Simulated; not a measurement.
# Ni2Ge: relaxation and properties

The task, for Ni2Ge: relax cell and atoms and compute bands, density of states and charges.

Computed with an electronic-structure code (DFT r2SCAN, scalar-relativistic, plane waves, PAW, unless a step's input says otherwise).

### 1 Starting point

It takes space group P6_3/mmc (No. 194, hexagonal). The conventional cell has a = 3.980 Å, b = 3.980 Å, c = 5.024 Å, α = 90.00°, β = 90.00°, γ = 120.00°. Around Ni (site symmetry -6m2) lie 5 Ge at 2.30 to 2.51 Å and 6 Ni at 2.62 Å. Ni (site symmetry -3m) is surrounded by 8 Ni at 2.51 to 2.62 Å and 6 Ge at 2.62 Å. Around Ge (site symmetry -6m2) lie 11 Ni at 2.30 to 2.62 Å.

As a file:

```cif
data_structure
_symmetry_space_group_name_H-M 'P6_3/mmc'
_symmetry_Int_Tables_number 194
_cell_length_a 3.9798
_cell_length_b 3.9798
_cell_length_c 5.0239
_cell_angle_alpha 90.000
_cell_angle_beta 90.000
_cell_angle_gamma 120.000
_cell_volume 68.91
loop_
_atom_site_label
_atom_site_type_symbol
_atom_site_symmetry_multiplicity
_atom_site_Wyckoff_symbol
_atom_site_fract_x
_atom_site_fract_y
_atom_site_fract_z
_atom_site_occupancy
Ni1 Ni 2 d 0.66667 0.33333 0.25000 1
Ni2 Ni 2 a 0.00000 0.00000 0.00000 1
Ge1 Ge 2 c 0.66667 0.33333 0.75000 1
```

Source of the structure: the Materials Project (structure only).

### 2 Quick check of gap, pressure and forces

input.yaml

```yaml
crystal:
  lattice:
    - [3.9798102787, 0.0, 0.0]
    - [-1.9899051393, 3.4466168036, 0.0]
    - [0.0, 0.0, 5.02387811]
  atoms:
    - { symbol: Ni, position: [0.66666667, 0.33333333, 0.25], spin: 2.0 }
    - { symbol: Ni, position: [0.33333333, 0.66666667, 0.75], spin: 2.0 }
    - { symbol: Ni, position: [0.0, 0.0, 0.0], spin: 2.0 }
    - { symbol: Ni, position: [0.0, 0.0, 0.5], spin: 2.0 }
    - { symbol: Ge, position: [0.66666667, 0.33333333, 0.75] }
    - { symbol: Ge, position: [0.33333333, 0.66666667, 0.25] }
basis:
  ecutwfc: 500
kpoints:
  mp_grid: { grid: [6, 6, 4] }
hamiltonian:
  xc: r2scan
scf:
  occupations: { method: gaussian, width: 0.1 }
  lower_state_search: "off"
output:
  forces: true
  stress: true
  eigenvalues: true
  populations: true
magnetization:
  spin_polarized: true
```

Run with:

```sh
> dft run input.yaml --threads 4 --pin off --max-ram 10240MiB --backend cpu --events-out ev --progress --plain --runs-dir out
```

What it wrote, cut to the lines that bear on the results:

```text
[...]
this state was not tested for a lower state beside it, because the mixer in use, unlike msr1, does not test its closes by its own steps (another_mixer; see scf.mixing.algorithm and scf.lower_state_search)
SCF converged after 28 iterations
Magnetization: -0.0000 μB (50.0000 up, 50.0000 down)
Absolute magnetization: 0.0001 μB (∫|ρ↑−ρ↓|, with the PAW one-centre terms)
Spin contamination: 0.0000 ħ² per cell (⟨S²⟩ above its minimum at these occupations)
Per-site moments (μB) at R_I (Å): [(-8.356877111202687e-6, 0.9478196209895361), (-8.356877111270392e-6, 0.9478196209895361), (-1.0298850887643656e-5, 1.0361748601875), (-1.0298850887721624e-5, 1.0361748601875), (3.1159809153139795e-7, 0.9478196209895361), (3.1159809159131923e-7, [...]
Free energy (F): -31988.382876 eV
[...]
E sigma→0 (E₀):  -31988.376696 eV
Entropy (-TS):   -0.012361 eV (-2.060 meV/atom)
Fermi energy:    18.047046 eV
[...]
--- Forces (eV/Å), atoms counted from 1 ---
  atom   1  Ni     0.00000000     0.00000000     0.00000000
  atom   2  Ni     0.00000000    -0.00000000     0.00000000
  atom   3  Ni     0.00000000     0.00000000     0.00000000
  atom   4  Ni     0.00000000     0.00000000     0.00000000
  atom   5  Ge    -0.00000000     0.00000000     0.00000000
  atom   6  Ge     0.00000000    -0.00000000     0.00000000
[...]
--- Stress (GPa, compression-positive) ---
        0.016697       0.000000       0.000000
        0.000000       0.016697       0.000000
        0.000000       0.000000       0.581866
  P = ⅓ Tr σ = 0.2051 GPa (2.051 kbar)
--- Band table (eV; the first three rows and the last of 42) ---
[...]
--- Löwdin populations: 6 sites ---
  site symbol       q [e]    m [muB]
     0     Ni     17.5565    -0.0000
     1     Ni     17.5565    -0.0000
     2     Ni     17.5354    -0.0000
     3     Ni     17.5354    -0.0000
     4     Ge     14.5645     0.0000
     5     Ge     14.5645     0.0000
  spilling = 0.006871 (of n_electrons = 100.000000)
```

Wall time 57 s (4 threads of an x86-64 CPU, shared host); peak memory 0.73 GiB.

Per atom:

```tsv
atom	Löwdin electrons
Ni1	17.56
Ni2	17.56
Ni3	17.54
Ni4	17.54
Ge5	14.56
Ge6	14.56
```

The Löwdin counts miss 0.69 of the 100 electrons, which the atomic orbitals do not span, so they are no charges.

The probe gives pressure 0.2 GPa, largest force 0.00 eV/Å, gap on this mesh none (metal). By this gap the next run takes a mesh of 12×12×8.

### 3 The relaxation

input.yaml

```yaml
crystal:
  lattice:
    - [3.9798102787, 0.0, 0.0]
    - [-1.9899051393, 3.4466168036, 0.0]
    - [0.0, 0.0, 5.02387811]
  atoms:
    - { symbol: Ni, position: [0.66666667, 0.33333333, 0.25] }
    - { symbol: Ni, position: [0.33333333, 0.66666667, 0.75] }
    - { symbol: Ni, position: [0.0, 0.0, 0.0] }
    - { symbol: Ni, position: [0.0, 0.0, 0.5] }
    - { symbol: Ge, position: [0.66666667, 0.33333333, 0.75] }
    - { symbol: Ge, position: [0.33333333, 0.66666667, 0.25] }
basis:
  ecutwfc: 500
kpoints:
  mp_grid: { grid: [12, 12, 8] }
hamiltonian:
  xc: r2scan
scf:
  occupations: { method: gaussian, width: 0.1 }
output:
  forces: true
  stress: true
  eigenvalues: true
  write_density: true
  write_potential: true
  elf: true
  volumetric_format: npy
relax:
  adjacent_minimum: "off"
  f_tol: 0.005
  max_steps: 80
  cell: { stress_tol: 0.05 }
```

Run with:

```sh
> dft run input.yaml --threads 4 --pin off --max-ram 10240MiB --backend cpu --events-out ev --progress --plain --runs-dir out
```

What it wrote, cut to the lines that bear on the results:

```text
Warning: RAYON_NUM_THREADS=4 ignored (pool sized by the plan → 4); use --threads N
[...]
Pseudopotentials: kind: paw
Pseudopotential: Ni, paw, valence charge 18, recommended cutoff 500 eV (meta_gga), Ni.paw
Pseudopotential: Ge, paw, valence charge 14, recommended cutoff 500 eV (meta_gga), Ge.paw
Functional definition: r2SCAN
[...]
Crystal: 6 atoms, lattice volume = 68.912 Å³
Basis set: ecut = 500 eV, 1789 PW (Γ), exchange–correlation on 120×120×160 points (64 copies of the dense FFT grid, shifted against one another)
Bands: 60, of which v1, the nominal top of the filled ones, is band 50 counted from 1 (49 counted from 0)
Symmetry: 24 space group operations
Space group: P63/mmc (ITA 194), of the structure as read, at distance tolerance 4.1e-5 Å
k-points: 95 of 1152
[...]
        0.000000      -0.000000       0.006129
  P = ⅓ Tr σ = 0.0114 GPa (0.114 kbar)
--- Band table (eV; the first three rows and the last of 95) ---
[...]
--- Relaxed structure (3 steps of the walk, 3 accepted, 1 SCFs on fresh bases) ---
  F+E_penalty+E_count = -31988.35280924 eV   max|allowed force component| = 6.939e-17 eV/Å   (the final SCF, on the basis selected at the relaxed cell)
  cell:  # Å, volume = 69.0391 Å³
    - [3.978140524214275, -2.885547923407816e-11, 0.0]
    - [-1.9890702620821479, 3.4451707538083336, 0.0]
    - [0.0, 0.0, 5.037375561050765]
  atoms:
    - { symbol: Ni, position: [0.6666666666666666, 0.3333333333333333, 0.25] }
    - { symbol: Ni, position: [0.3333333333333333, 0.6666666666666666, 0.7499999999999999] }
    - { symbol: Ni, position: [3.0325929087016467e-37, 1.86444741343074e-37, -3.20086641577554e-36] }
    - { symbol: Ni, position: [-3.262510617135363e-36, -4.4246520323282945e-36, 0.5] }
    - { symbol: Ge, position: [0.6666666666666666, 0.3333333333333333, 0.7499999999999999] }
    - { symbol: Ge, position: [0.3333333333333333, 0.6666666666666666, 0.25] }
```

Wall time 2.1 min (4 threads of an x86-64 CPU, shared host); peak memory 0.87 GiB.

Relaxation path:

```
step  E - E(step 1) (eV/cell)  largest force component (eV/Å)  pressure (GPa)  volume (Å³)
   1                   0.0000                          0.0000            0.31        68.91
   2                  -0.0002                          0.0000            0.11        68.99
   3                  -0.0003                          0.0000            0.01        69.04
   4                  -0.0004                          0.0000            0.01        69.04
```

Step 1 is the start. Step 4 repeats the geometry before it on a plane-wave basis chosen anew for that cell, so its energy need not be comparable with the rows above.

|  | before | after | change |
| --- | --- | --- | --- |
| a (Å) | 3.980 | 3.978 | 0.0 % |
| b (Å) | 3.980 | 3.978 | 0.0 % |
| c (Å) | 5.024 | 5.037 | +0.3 % |
| volume (Å³/atom) | 11.49 | 11.51 | +0.2 % |
| shortest distance (Å) | 2.298 | 2.297 | 0.0 % |
| space group (0.01 Å) | P6_3/mmc | P6_3/mmc | same |

Forces and stress were held to the start's 24 operations: a distortion of lower symmetry was not tested.

Density in a lattice plane of the grid's cell (edges 3.98 and 5.04 Å, at 0.333 of the third edge), which holds Ni and Ge.

Ten even steps from ' ' (0.21 e/Å³) to '@' (47.68 e/Å³):
```
                                    
                                    
                                    
                      --==--..      
                    ..++%%++..      
                      --==--..      
                                    
                                    
                                    
                                    
                                    
                                    
                      ......        
                    ..==**==..      
                    ::**@@##::      
                    ..==**==..      
                      ......        
                                    
                                    
                                    
```
Columns run along the first of these edges and rows up along the second, over one cell in 18 and 20 even steps from the bottom left corner. Atoms in the plane (fractional): Ni at (0.67, 0.25), Ge at (0.67, 0.75).

ELF in the same plane.

Ten even steps from '0' (0.02) to '9' (0.66):
```
332223345555555554
433333455544444555
543334565532123456
643334565410001456
643234565310001356
643334565410001456
543334565532123456
433333455544444555
332223345555555554
322222334455555443
333333333322222333
444444432223332223
555555532234543223
666666532357875323
666666532358985323
666666532357875323
555555532234543223
444444432223332223
333333333322222333
322222334455555443
```
Columns run along the first of these edges and rows up along the second, over one cell in 18 and 20 even steps from the bottom left corner. Atoms in the plane (fractional): Ni at (0.67, 0.25), Ge at (0.67, 0.75).

Both are smooth fields of the valence electrons: close to the nuclei they are not physical.

Maxima of ELF outside the ion cores: 0.47 beside Ge, off the lines to its neighbours, 1.2 Å from Ge.

[end of part 1 of 2]
